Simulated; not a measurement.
# GeNH₂ (quartet): trial inputs and their diagnosis at distance Ge1–N2 = 1.737 Å

3 inputs are run for GeNH₂ (quartet) as typed; the log has to tell whether the result can be used and what must change.

Computed with an electronic-structure code, Gaussian basis. Level: the settings change from run to run.

32 further runs of the same task are left out: 4 for a known fault of the program, 3 for a mislabelled method, 17 that didn't finish, 8 set aside as unsound or not needed.

## (1) The system

The geometry derives from a PBE0/def2-TZVP stationary point (not a proven minimum). One bond is set to the value named and the two fragments are kept rigid. No spin-orbit coupling is included. The filled d shell of Ge may be among the frozen orbitals whatever the setting's name suggests; the logs give the count.

4 atoms, charge 0, spin multiplicity 4.

Atoms are counted from 1 here; the program's logs count them from 0.

Bond lengths: Ge1–N2 1.737 Å, Ge1–H3 1.558 Å, N2–H4 1.027 Å. Angles: N2–Ge1–H3 110.8°, Ge1–N2–H4 110.3°.

## (2) Try 1

Input file in.yaml:

```yaml
crystal:
  periodic: [false, false, false]
  atoms:
    - {symbol: Ge, position_ang: [0.001190, 0.040931, 0.289324]}
    - {symbol: N, position_ang: [-0.067798, -0.153515, -1.435379]}
    - {symbol: H, position_ang: [0.283127, -1.321772, 0.989370]}
    - {symbol: H, position_ang: [0.573228, 0.505264, -1.893761]}
basis:
  gaussian: {orbitals: cc-pVDZ, fitting: {mean_field: def2-universal-jkfit}, point_charges: [{charge: -1.00, position_ang: [4.808, -0.775, -0.677]}]}
magnetization: {spin_polarized: false, initial_magnetization: 3}
correlation: {method: sc_nevpt2, electrons: outside_noble_gas}
accuracy: high
```

Launch:

```sh
$ dft run in.yaml --threads 1 --pin off --events-out ev --progress --plain --max-ram 2393MiB
```

The log of the run:

```text
Error: this correlation method needs an active space: name one as the reference
```

It took 0.03 s on 1 thread of Arm Neoverse V1, shared host.

**Diagnosis.** The run was refused. This method needs an active space and has none. Fix: add an active_space block.

## (3) Try 2

Input file in.yaml:

```yaml
crystal:
  periodic: [false, false, false]
  atoms:
    - {symbol: Ge, position_ang: [0.001190, 0.040931, 0.289324]}
    - {symbol: N, position_ang: [-0.067798, -0.153515, -1.435379]}
    - {symbol: H, position_ang: [0.283127, -1.321772, 0.989370]}
    - {symbol: H, position_ang: [0.573228, 0.505264, -1.893761]}
basis:
  gaussian: {orbitals: cc-pVDZ}
magnetization: {spin_polarized: false, initial_magnetization: 3}
correlation: {method: fic_mrcisd_q, electrons: outside_noble_gas, active_space: {window: {electrons: 5, orbitals: 5}, states: [{multiplicity: 4, irrep: T2g, weights: [1]}]}}
scf: {lower_state_search: light}
```

Same command.

The log of the run:

```text
Functional definition: HF
  name "HF"
  cite "Fock, Z. Phys. 61, 126 (1930) doi:10.1007/BF01340294"
  parent pbe
  exchange = exact_x
  correlation = 0
1003 factors; integrals over basis functions are off by at most 1.6e-7 eV
mean field evaluation 1: about -57981.1464 eV, gradient 1.5e1 eV
mean field evaluation 2: about -57981.1864 eV, gradient 1.5e1 eV
mean field evaluation 4: about -57982.3569 eV, gradient 3.2e0 eV
mean field evaluation 8: about -57982.4339 eV, gradient 4.0e-1 eV
mean field evaluation 16: about -57982.4425 eV, gradient 2.3e-6 eV
mean field -57982.44247686 eV, -2130.8154591134 hartree, gradient 2.3e-6 eV, S^2 3.750000; 3 other end points of the search recorded, 0 dependent functions left out
reference -57982.44247686 eV, -2130.8154591134 hartree; 22, 19 occupied and 29, 32 virtual orbitals, 1003 factors
Error: the irrep T2g is not accepted for these orbitals, which take A, or 1 to 1
```

Run time: 1.5 s. Hardware: 1 thread of Arm Neoverse V1, shared host.

**Diagnosis.** The run stopped with an error. The symmetry label isn't in the molecule's group. Cure: name an irrep that the log lists.

## (4) Try 3

Input file in.yaml:

```yaml
crystal:
  periodic: [false, false, false]
  atoms:
    - {symbol: Ge, position_ang: [0.001190, 0.040931, 0.289324]}
    - {symbol: N, position_ang: [-0.067798, -0.153515, -1.435379]}
    - {symbol: H, position_ang: [0.283127, -1.321772, 0.989370]}
    - {symbol: H, position_ang: [0.573228, 0.505264, -1.893761]}
basis:
  gaussian: {orbitals: def2-SVPD}
magnetization: {spin_polarized: false, initial_magnetization: 3}
correlation: {method: fic_mrcisd_q, electrons: outside_noble_gas, active_space: {window: {electrons: 5, orbitals: 5}, places: [1, 2]}}
```

Launched as before.

The log of the run:

```text
Error: invalid value for `correlation.active_space`: name one of window, places and ras
```

Wall time 0.03 s (1 thread of Arm Neoverse V1, shared host).

Diagnosis: The run was refused. The active space is defined twice. Cure: keep one definition.

## (5) Summary

| try | level | ended | cause | time |
| --- | --- | --- | --- | --- |
| 1 | 'sc_nevpt2'/cc-pVDZ | refused | this method needs an active space and has none | 0.03 s |
| 2 | MRCISD+Q(5,5)/cc-pVDZ | stopped by an error | the symmetry label isn't in the molecule's group | 1.5 s |
| 3 | MRCISD+Q(5,5)/def2-SVPD | refused | the active space is defined twice | 0.03 s |

2 refused, 1 stopped by an error.
